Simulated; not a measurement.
# TiMo: the cost of one run

Method: DFT PBE, scalar-relativistic, plane waves, PAW.

## (1) The structure to begin with

The structure is orthorhombic, space group Cmmm (No. 65). Conventional cell: a = 3.187 Å, b = 4.721 Å, c = 4.251 Å, α = 90.00°, β = 90.00°, γ = 90.00°. Ti (site symmetry mmm) is surrounded by 4 Mo at 2.66 Å and 4 Ti at 2.85 Å. Mo (site symmetry mmm) is surrounded by 4 Ti at 2.66 Å and 4 Mo at 2.85 Å.

Structure file:

```cif
data_structure
_symmetry_space_group_name_H-M 'Cmmm'
_symmetry_Int_Tables_number 65
_cell_length_a 3.1871
_cell_length_b 4.7208
_cell_length_c 4.2507
_cell_angle_alpha 90.000
_cell_angle_beta 90.000
_cell_angle_gamma 90.000
_cell_volume 63.96
loop_
_atom_site_label
_atom_site_type_symbol
_atom_site_symmetry_multiplicity
_atom_site_Wyckoff_symbol
_atom_site_fract_x
_atom_site_fract_y
_atom_site_fract_z
_atom_site_occupancy
Ti1 Ti 2 a 0.00000 0.00000 0.00000 1
Mo1 Mo 2 c 0.50000 0.00000 0.50000 1
```

The structure comes from the Materials Project (structure only).

## (2) A change within a subgroup

Against the listed cell: strain xx, yy, zz, yz, xz, xy = +3.5, +5.4, +5.0, +0.0, -4.0, +0.0 %; atoms moved by 0.10 Å root mean square, at most 0.10 Å.

File input.yaml:

```yaml
crystal:
  lattice:
    - [1.6494266986, -2.4871775516, -0.06374288]
    - [1.6494266986, 2.4871775516, -0.06374288]
    - [-0.1700288601, 0.0, 4.4641502301]
  atoms:
    - { symbol: Ti, position: [0.5007239016, 0.5007239016, 0.5235191557] }
    - { symbol: Mo, position: [-0.0007239016, -0.0007239016, -0.0235191557] }
basis:
  ecutwfc: 420
kpoints:
  mp_grid: { grid: [14, 14, 8] }
hamiltonian:
  xc: pbe
scf:
  occupations: { method: gaussian, width: 0.1 }
output:
  forces: true
  stress: true
  eigenvalues: true
```

On the command line:

```sh
$ dft run input.yaml --threads 1 --pin off --max-ram 1331MiB --backend cpu --events-out ev --progress --plain --runs-dir out
```

What time and memory should one allow on 1 thread of an x86-64 CPU, shared host?

About 9.6 s, with a peak of 0.62 GiB.
